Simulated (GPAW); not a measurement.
Crystal: As2Se.

```
Se As
1.0
    -3.52942    3.52942    2.65357
     3.52942   -3.52942    2.65357
     3.52942    3.52942   -2.65357
Se As
2 4
Cartesian
  3.5294 0.0000 1.3268
  0.0000 0.0000 2.6536
  -1.7647 3.5294 1.9902
  1.7647 3.5294 1.9902
  0.0000 1.7647 0.6634
  0.0000 5.2941 0.6634
```

The cell comes from a database or a generator and needn't be the stable form of this composition.

| Item | Value |
| --- | --- |
| Program | GPAW 26.7.0 |
| Task | relaxation of cell and atoms |
| Functional | PBEsol |
| Dispersion | D3(BJ) |
| Potentials or basis | PAW data sets generated in the run's folder for this functional |
| Cutoff | 600 eV |
| Basis | pw |
| k mesh | 5 × 5 × 5 |
| Occupations | fermi-dirac, width 0.05 eV |
| Spin | no spin polarisation |

At the start: pressure -5.8 GPa; volume 22.04 Å³/atom.

Q: Where does the relaxation end?

A: Over 8 steps the energy falls by 33.4 meV/atom and the volume is 20.28 Å³/atom (-8.0 %); space group I4_1/amd (No. 141, to 0.05 Å).

The path:
| step | energy change (eV) | largest force (eV/Å) | pressure (GPa) | volume (Å³) |
| --- | --- | --- | --- | --- |
| 1 | 0.0000 | 0.0000 | -5.75 | 132.22 |
| 2 | -0.0259 | 0.0000 | -5.40 | 131.47 |
| 3 | -0.1864 | 0.0000 | 0.62 | 121.58 |
| 4 | -0.1885 | 0.0000 | -0.06 | 122.49 |
| 5 | -0.1892 | 0.0000 | -0.10 | 122.52 |
| 6 | -0.1988 | 0.0000 | -0.43 | 122.46 |
| 7 | -0.2002 | 0.0000 | -0.21 | 121.98 |
| 8 | -0.2004 | 0.0001 | -0.02 | 121.67 |

Final structure:
```
CELL_PARAMETERS angstrom
-3.40150 3.40150 2.62897
3.40150 -3.40150 2.62897
3.40150 3.40150 -2.62897
ATOMIC_POSITIONS crystal
Se 0.25000 0.75000 0.50000
Se 0.50000 0.50000 0.00000
As 0.87500 0.12500 0.25000
As 0.87500 0.62500 0.75000
As 0.37500 0.12500 0.25000
As 0.87500 0.12500 0.75000
```

Caveat: the real-space grid changes only in steps as the cell moves; pairwise dispersion overbinds metals, which lowers pressure and volume.

Run time: the PBEsol+D3(BJ) cell relaxation behind this (6 atoms in its input) took 2.3 min (wall time) on one thread of Intel Xeon 6975P-C (Granite Rapids). The host was shared, so the time is rough.
